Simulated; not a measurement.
**ScAg: response to strain**

ScAg is deformed so: equal xx and yy strain of -1 %. What stress and forces result, by LAPW, PAW and all-electron datasets made for the crystal?

Program: an electronic-structure code. Level of theory: DFT PBEsol, scalar-relativistic. These are calculated values, not measurements.

## (1) The structure to begin with

Symmetry: Pm-3m, No. 221, cubic system. Conventional cell: a = 3.412 Å, b = 3.412 Å, c = 3.412 Å, α = 90.00°, β = 90.00°, γ = 90.00°. Around Sc (site symmetry m-3m) lie 8 Ag at 2.95 Å. Ag (site symmetry m-3m) is surrounded by 8 Sc at 2.95 Å.

Structure file:

```
Sc Ag
1.0
     3.41200    0.00000    0.00000
     0.00000    3.41200    0.00000
     0.00000    0.00000    3.41200
Sc Ag
1 1
Direct
  0.50000 0.50000 0.50000
  0.00000 0.00000 0.00000
```

Atoms are numbered in the order of the input: Sc1, Ag2.

## (2) The deformed structure

Space group Pm-3m before, P4/mmm after.

## (3) All-electron LAPW

Contents of input.yaml:

```yaml
crystal:
  lattice:
    - [3.37788, 0.0, 0.0]
    - [0.0, 3.37788, 0.0]
    - [0.0, 0.0, 3.412]
  atoms:
    - { symbol: Sc, position: [0.5, 0.5, 0.5] }
    - { symbol: Ag, position: [0.0, 0.0, 0.0] }
kpoints:
  mp_grid: { grid: [10, 10, 10] }
  band_path:
    path:
      - [0.0, 0.0, 0.0]
      - [0.0, 0.5, 0.0]
      - [0.5, 0.5, 0.0]
      - [0.0, 0.0, 0.0]
      - [0.0, 0.0, 0.5]
      - [0.0, 0.5, 0.5]
      - [0.5, 0.5, 0.5]
      - [0.0, 0.0, 0.5]
      - [0.0, 0.5, 0.0]
    npoints: 5
scf:
  occupations: { method: fermi_dirac, width: 0.05 }
hamiltonian:
  xc: pbesol
  pseudopotentials: { kind: all_electron, lapw: { basis_error: 0.0005 } }
output:
  forces: true
  stress: true
  eigenvalues: true
```

On the command line:

```bash
> dft run input.yaml --threads 1 --pin off --max-ram 3072MiB --backend cpu --events-out ev --progress --plain --runs-dir out
```

Output:

```text
LAPW: plane waves up to 7.847 Å⁻¹, error target 5.0e-4 eV per atom; small_component_spin mean_spin; Sc in spheres of 1.429 Å, 11 of its electrons in bands, Dirac shells []; Ag in spheres of 1.506 Å, 19 of its electrons in bands, Dirac shells []
Engine: dft
Pseudopotentials: kind: all_electron
Pseudopotential: Sc, LAPW, valence charge 11, Koelling and Harmon's equation, gaussian nucleus
Pseudopotential: Ag, LAPW, valence charge 19, Koelling and Harmon's equation, gaussian nucleus
Functional definition: PBEsol
  exchange = pbesol_x
  correlation = pbesol_c
Crystal: 2 atoms, lattice volume = 38.931 Å³
Basis set: ecut = 234.59604468256694 eV, 313 PW (Γ), exchange–correlation at level 2
Bands: 19, of which v1, the nominal top of the filled ones, is band 15 counted from 1 (14 counted from 0)
Symmetry: 16 space group operations
Space group: P4/mmm (ITA 123), of the structure as read, at distance tolerance 3.4e-5 Å
k-points: 126 of 1000
Non-local potential: Sc, projectors of the file, none
Non-local potential: Ag, projectors of the file, none
Initial density: superposition of atomic densities (chi_scale 0.1, normalization cell, long waves kept (reshape's long-wave potential 0.00 eV rms))
Initial wavefunctions: plane waves of lowest kinetic energy (no species holds an atomic orbital)
Functional: x = pbesol(κ = 0.804, μ = 0.12345679012345678), c = pbesol(β = 0.046)
iter 1 solved again at ethr=1.11e-3 eV; its pass at ethr=1.00e-1 eV (dr2=3.32e-1 eV) is discarded
SCF iter   1: F=—  HF=-165360.749080 eV  |F-HF|=—  |Δ(HF+E_count)|=         —  Δρ=2.84e-2  dr2=3.33e-1  ethr=1.11e-3  ⟨swp⟩=2.1  Hψ=17553  notcnv=0
preconditioner: auto → none  [metal: Δε(μ)=0.006 eV  Ē_g=5.049 eV  σ=0.050 eV  W_gap=0.03  n_scr=6 (ndim 8)  ℏωp=22.3 eV  f_vac=0.000  D(μ)=2.49/eV (n_scr^D=26)  sad-step TF]
SCF iter   2: F=—  HF=-165360.611562 eV  |F-HF|=—  |Δ(HF+E_count)|=   1.38e-1  Δρ=2.30e-2  dr2=4.41e-1  ethr=1.11e-3  ⟨swp⟩=3.0  Hψ=8651  notcnv=0
iter 3 solved again at ethr=5.55e-5 eV; its pass at ethr=1.11e-3 eV (dr2=1.66e-2 eV) is discarded
SCF iter   3: F=—  HF=-165359.756454 eV  |F-HF|=—  |Δ(HF+E_count)|=   8.55e-1  Δρ=5.89e-3  dr2=1.66e-2  ethr=5.55e-5  ⟨swp⟩=2.0  Hψ=12659  notcnv=0
SCF iter   4: F=—  HF=-165359.749701 eV  |F-HF|=—  |Δ(HF+E_count)|=         —  Δρ=2.08e-3  dr2=1.31e-3  ethr=5.53e-5  ⟨swp⟩=2.1  Hψ=7353  notcnv=0
the basis was enlarged: its passes take 305.1 KiB over the memory plan, 1 of 1 planned eigensolver slots
SCF iter   5: F=—  HF=-165359.748346 eV  |F-HF|=—  |Δ(HF+E_count)|=   1.35e-3  Δρ=8.51e-4  dr2=5.89e-4  ethr=4.37e-6  ⟨swp⟩=3.0  Hψ=7686  notcnv=0
SCF iter   6: F=—  HF=-165359.748074 eV  |F-HF|=—  |Δ(HF+E_count)|=   2.72e-4  Δρ=3.09e-4  dr2=7.56e-5  ethr=1.96e-6  ⟨swp⟩=2.0  Hψ=7156  notcnv=0
SCF iter   7: F=—  HF=-165359.748029 eV  |F-HF|=—  |Δ(HF+E_count)|=   4.52e-5  Δρ=4.58e-5  dr2=1.60e-6  ethr=2.52e-7  ⟨swp⟩=2.1  Hψ=7170  notcnv=0
SCF iter   8: F=-165359.748028 eV  HF=-165359.748028 eV  |F-HF|=6.13e-8  |Δ(HF+E_count)|=   6.35e-7  Δρ=5.64e-6  dr2=2.58e-8  ethr=5.34e-9  ⟨swp⟩=2.1  Hψ=7171  notcnv=0
SCF 1 converged in 8 iterations: F = -165359.748028 eV  dr2 = 2.58e-8
NSCF: frozen V_eff on 41 k-points
SCF converged after 8 iterations
Free energy (F): -165359.748028 eV
Harris-Foulkes:  -165359.748028 eV  (|F-HF|=6.13e-8)
Internal energy: -165359.733444 eV  (E = F + TS)
E sigma→0 (E₀):  -165359.740736 eV
Entropy (-TS):   -0.014584 eV (-7.292 meV/atom)
Fermi energy:    14.711660 eV
--- Per-component energies (eV) ---
  E_band       = -410.526836
  E_kinetic    = 172114.482146
  E_xc         = -5035.341662
  E_electrostatic = -332438.873928  (all electrons and nuclei)
  E_smearing   = -0.014584  (= −TS)
  E_closure    = 0.000000  (closes the sum)
  E_atoms      = -165350.916443  (free atoms, spherical and without spin; not in F)
  Σ components = -165359.748028   (vs F -165359.748028, Δ=0.00e0)
  Basis errors (estimates in eV, not in F): energy 1.0e-4 per atom: plane waves 8.1e-5 (4.2e-5 summed), levels above the bands 4.3e-30, relativity 9.3e-9, radial functions 2.0e-5, core shells 2.2e-7; eigenvalues (radial functions only) 8.0e-7; not estimated: angular momenta, meshes, grids; target (lapw.basis_error) 5.0e-4; muffin-tin radii Sc 1.429 Å, Ag 1.506 Å
--- Forces (eV/Å), atoms counted from 1 ---
  atom   1  Sc    -0.00000000     0.00000000     0.00000000
  atom   2  Ag    -0.00000000     0.00000000     0.00000000
  max |Σ_I F_I| component: 8.09e-30 eV/Å
--- Stress (GPa, compression-positive) ---
       -0.379873      -0.000000       0.000000
       -0.000000      -0.379873      -0.000000
        0.000000      -0.000000      -0.578443
  P = ⅓ Tr σ = -0.4461 GPa (-4.461 kbar)
--- Band table (eV; the first three rows and the last of 126) ---
  k-point 0: bands = ["-77.8514", "-41.3171", "-41.3146", "-41.3146", "-35.1042", "-13.7408", "-13.7346", "-13.7346", "7.7464", "8.9176", "8.9199", "9.9752", "9.9752", "9.9994", "15.2439", "15.2807", "17.4581", "17.4581", "17.4745"]
  k-point 1: bands = ["-77.8513", "-41.3182", "-41.3146", "-41.3146", "-35.1029", "-13.7554", "-13.7337", "-13.7337", "7.8992", "8.9473", "8.9864", "9.9550", "9.9550", "10.0106", "15.1986", "15.2647", "17.2224", "17.2224", "17.4510"]
  k-point 2: bands = ["-77.8512", "-41.3211", "-41.3144", "-41.3144", "-35.0996", "-13.7934", "-13.7312", "-13.7312", "8.3249", "9.0272", "9.1908", "9.9027", "9.9027", "10.0401", "15.0770", "15.0870", "16.7377", "16.7377", "17.3894"]
  k-point 125: bands = ["-77.8500", "-41.3258", "-41.3249", "-41.3249", "-35.0660", "-13.8625", "-13.8625", "-13.8529", "9.2397", "9.2550", "9.2550", "10.5466", "10.5709", "13.4030", "13.4312", "13.4312", "17.9758", "18.0154", "18.4438"]
```

Wall time 26 s (1 thread of Arm Neoverse V1, shared host); peak memory 0.49 GiB.

This run gives: pressure -0.45 GPa; no gap.

## (4) Frozen-core PAW

Contents of input.yaml:

```yaml
crystal:
  lattice:
    - [3.37788, 0.0, 0.0]
    - [0.0, 3.37788, 0.0]
    - [0.0, 0.0, 3.412]
  atoms:
    - { symbol: Sc, position: [0.5, 0.5, 0.5] }
    - { symbol: Ag, position: [0.0, 0.0, 0.0] }
kpoints:
  mp_grid: { grid: [10, 10, 10] }
scf:
  occupations: { method: fermi_dirac, width: 0.05 }
hamiltonian:
  xc: pbesol
  pseudopotentials: { kind: paw }
output:
  forces: true
  stress: true
  eigenvalues: true
  efg: { contact_densities: true }
```

On the command line:

```bash
> dft run input.yaml --threads 1 --pin off --max-ram 3072MiB --backend cpu --events-out ev --progress --plain --runs-dir out
```

Output:

```text
Ag: output.efg is read without spin–orbit coupling, which moves field gradients at and beside such atoms by some per cent and up to a factor of two; PAW files take it under magnetization.noncollinear and magnetization.spin_orbit
Engine: dft
Pseudopotentials: kind: paw
Pseudopotential: Sc, paw, valence charge 11, recommended cutoff 420 eV (normal)
Pseudopotential: Ag, paw, valence charge 19, recommended cutoff 420 eV (normal)
Functional definition: PBEsol
  exchange = pbesol_x
  correlation = pbesol_c
Crystal: 2 atoms, lattice volume = 38.931 Å³
Basis set: ecut = 420 eV, 747 PW (Γ), exchange–correlation on 48×48×48 points (8 copies of the dense FFT grid, shifted against one another)
Bands: 19, of which v1, the nominal top of the filled ones, is band 15 counted from 1 (14 counted from 0)
Symmetry: 16 space group operations
Space group: P4/mmm (ITA 123), of the structure as read, at distance tolerance 3.4e-5 Å
k-points: 126 of 1000
Non-local potential: Sc, projectors of the file, l = 0: 3, l = 1: 2, l = 2: 3, l = 3: 1
Non-local potential: Ag, projectors of the file, l = 0: 3, l = 1: 2, l = 2: 2, l = 3: 1
PAW form: soft (Blöchl's): semilocal exchange-correlation on the pseudo side does not see the compensation charge
PAW frozen core: Sc, regenerated for the run's functional, and the local potential with it (the file was generated under x = pbe(κ = 0.804, μ = 0.2195149727645171), c = pbe(β = 0.06672455060314922))
PAW frozen core: Ag, regenerated for the run's functional, and the local potential with it (the file was generated under x = pbe(κ = 0.804, μ = 0.2195149727645171), c = pbe(β = 0.06672455060314922))
PAW one-centre angular grid: Sc, 590 points (default); XC on 64 Gauss nodes
PAW one-centre angular grid: Ag, 590 points (default); XC on 64 Gauss nodes
Initial density: superposition of atomic densities (neutral atoms: chi_scale 0, normalization atom), corrected by the library's trained network
Initial wavefunctions: pseudopotential atomic-orbital guess
Functional: x = pbesol(κ = 0.804, μ = 0.12345679012345678), c = pbesol(β = 0.046)
SCF iter   1: F=—  HF=-9634.239036 eV  |F-HF|=—  |Δ(HF+E_count)|=         —  Δρ=8.72e-3  dr2=3.13e-2  ethr=1.77e-3  ⟨swp⟩=3.5  Hψ=9233  notcnv=0
preconditioner: auto → none  [metal: Δε(μ)=0.022 eV  Ē_g=5.913 eV  σ=0.050 eV  W_gap=0.11  n_scr=6 (ndim 8)  ℏωp=22.3 eV  f_vac=0.000  D(μ)=1.71/eV (n_scr^D=18)  sad-step TF]
SCF iter   2: F=—  HF=-9634.231580 eV  |F-HF|=—  |Δ(HF+E_count)|=   7.46e-3  Δρ=3.98e-3  dr2=8.07e-3  ethr=1.04e-4  ⟨swp⟩=2.2  Hψ=4038  notcnv=0
SCF iter   3: F=—  HF=-9634.228997 eV  |F-HF|=—  |Δ(HF+E_count)|=   2.58e-3  Δρ=6.52e-4  dr2=1.43e-4  ethr=2.69e-5  ⟨swp⟩=2.1  Hψ=4117  notcnv=0
SCF iter   4: F=—  HF=-9634.228965 eV  |F-HF|=—  |Δ(HF+E_count)|=   3.19e-5  Δρ=1.77e-4  dr2=7.65e-6  ethr=4.76e-7  ⟨swp⟩=2.1  Hψ=3729  notcnv=0
SCF iter   5: F=—  HF=-9634.228936 eV  |F-HF|=—  |Δ(HF+E_count)|=   2.96e-5  Δρ=6.33e-5  dr2=9.46e-7  ethr=2.55e-8  ⟨swp⟩=2.7  Hψ=4261  notcnv=0
SCF iter   6: F=-9634.228936 eV  HF=-9634.228936 eV  |F-HF|=1.93e-8  |Δ(HF+E_count)|=   7.62e-9  Δρ=1.08e-5  dr2=3.07e-8  ethr=3.33e-10  ⟨swp⟩=2.9  Hψ=9628  notcnv=0
SCF 1 converged in 6 iterations: F = -9634.228936 eV  dr2 = 3.07e-8
SCF converged after 6 iterations
Free energy (F): -9634.228936 eV
Harris-Foulkes:  -9634.228936 eV  (|F-HF|=1.93e-8)
Internal energy: -9634.214368 eV  (E = F + TS)
E sigma→0 (E₀):  -9634.221652 eV
Entropy (-TS):   -0.014567 eV (-7.284 meV/atom)
Fermi energy:    13.887687 eV
--- Per-component energies (eV) ---
  E_band       = -435.283820
  E_kinetic    = 787.656677
  E_local      = -3333.427201  (includes V_loc(G=0)·N_el)
  E_nonlocal   = 162.890886
  E_hartree    = 1417.752273
  E_xc         = -288.196637
  E_vxc        = -364.472156  (∫ρ·V_xc dr)
  E_paw        = -4764.074987  (= ΣΔE_a)
  E_vpaw       = -523.427172  (= ΣTr[D̂ρ^β])
  E_aug_tail   = 0.000305  (compensation charges beyond the density's cutoff)
  E_ewald      = -3617.267447
  E_core_change = 0.451764  (= ΣΔE_core)
  E_smearing   = -0.014567  (= −TS)
  E_closure    = 0.000000  (closes the sum)
  Σ components = -9634.228936   (vs F -9634.228936, Δ=0.00e0)
--- Forces (eV/Å), atoms counted from 1 ---
  atom   1  Sc     0.00000000    -0.00000000    -0.00000000
  atom   2  Ag    -0.00000000     0.00000000     0.00000000
  max |Σ_I F_I| component: 3.85e-29 eV/Å
--- Stress (GPa, compression-positive) ---
       -0.374234      -0.000000       0.000000
       -0.000000      -0.374234      -0.000000
        0.000000      -0.000000      -0.573808
  P = ⅓ Tr σ = -0.4408 GPa (-4.408 kbar)
--- PAW observables at the nuclei: V_zz in 10²¹ V/m², potentials from the cell's mean, atoms counted from 1 ---
  atom   1  Sc V_zz =    -0.065939   η = 0.0000   by run symmetry: allowed
            electrostatic potential = -2372.814247 V   contact ρ = 48430.210302 e/Å³
  atom   2  Ag V_zz =    -0.038497   η = 0.0000   by run symmetry: allowed
            electrostatic potential = -7478.257904 V   contact ρ = 947051.488143 e/Å³
--- Band table (eV; the first three rows and the last of 126) ---
  k-point 0: bands = ["-78.6794", "-42.1472", "-42.1446", "-42.1446", "-35.9261", "-14.5647", "-14.5584", "-14.5584", "6.9217", "8.0943", "8.0966", "9.1513", "9.1513", "9.1756", "14.4197", "14.4565", "16.6348", "16.6348", "16.6512"]
  k-point 1: bands = ["-78.6793", "-42.1483", "-42.1445", "-42.1445", "-35.9248", "-14.5793", "-14.5575", "-14.5575", "7.0745", "8.1240", "8.1630", "9.1311", "9.1311", "9.1867", "14.3745", "14.4405", "16.3992", "16.3992", "16.6278"]
  k-point 2: bands = ["-78.6792", "-42.1511", "-42.1443", "-42.1443", "-35.9215", "-14.6173", "-14.5551", "-14.5551", "7.5001", "8.2040", "8.3673", "9.0788", "9.0788", "9.2163", "14.2533", "14.2627", "15.9147", "15.9147", "16.5664"]
  k-point 125: bands = ["-78.6780", "-42.1558", "-42.1548", "-42.1548", "-35.8878", "-14.6865", "-14.6865", "-14.6768", "8.4158", "8.4311", "8.4311", "9.7227", "9.7471", "12.5798", "12.6080", "12.6080", "17.1532", "17.1928", "17.6211"]
```

Run time: 6 s. Hardware: 1 thread of Arm Neoverse V1, shared host; peak memory 0.41 GiB.

Read from it: pressure -0.44 GPa; no gap; Vzz Sc1 -0.07 (η = 0.00), Ag2 -0.04 (η = 0.00) (10²¹ V/m²).

(Continued in part 2 of 2.)
